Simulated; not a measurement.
Input:

```yaml
crystal:
  lattice:
    - [0.0, 4.029, 4.029]
    - [4.029, 0.0, 4.029]
    - [4.029, 4.029, 0.0]
  atoms:
    - { symbol: Mg, position: [0.0, 0.0, 0.0] }
    - { symbol: O, position: [0.25, 0.25, 0.25] }
    - { symbol: Mg, position: [0.0, 0.0, 0.5] }
    - { symbol: O, position: [0.25, 0.25, 0.75] }
    - { symbol: Mg, position: [0.0, 0.5, 0.0] }
    - { symbol: O, position: [0.25, 0.75, 0.25] }
    - { symbol: Mg, position: [0.0, 0.5, 0.5] }
    - { symbol: O, position: [0.25, 0.75, 0.75] }
    - { symbol: Mg, position: [0.5, 0.0, 0.0] }
    - { symbol: O, position: [0.75, 0.25, 0.25] }
    - { symbol: Mg, position: [0.5, 0.0, 0.5] }
    - { symbol: O, position: [0.75, 0.25, 0.75] }
    - { symbol: Mg, position: [0.5, 0.5, 0.0] }
    - { symbol: O, position: [0.75, 0.75, 0.25] }
    - { symbol: Mg, position: [0.5, 0.5, 0.5] }
    - { symbol: O, position: [0.75, 0.75, 0.75] }
    - { symbol: In, position: [0.6241977, 0.615137, 0.6357535], spin: 1.0 }
magnetization:
  spin_polarized: true
basis:
  ecutwfc: 420.0
kpoints:
  mp_grid: { grid: [3, 3, 3] }
hamiltonian:
  xc: pbesol
  pseudopotentials: { kind: paw, paw: { folder: soft_1 } }
scf:
  occupations: { method: gaussian, width: 0.02 }
  lower_state_search: "off"
relax:
  f_tol: 0.03
  max_steps: 60
  adjacent_minimum: "off"
```

Command:

```bash
$ dft run input.yaml --threads 4 --pin off --max-ram 10240MiB --backend cpu --events-out ev --progress --plain --runs-dir out
```

Hardware: 4 threads of Arm Neoverse V1, with other jobs on the host.

Roughly how long does this run take, and how much memory?

2.4 min, with a peak of 1.3 GiB, for 9 ionic steps.
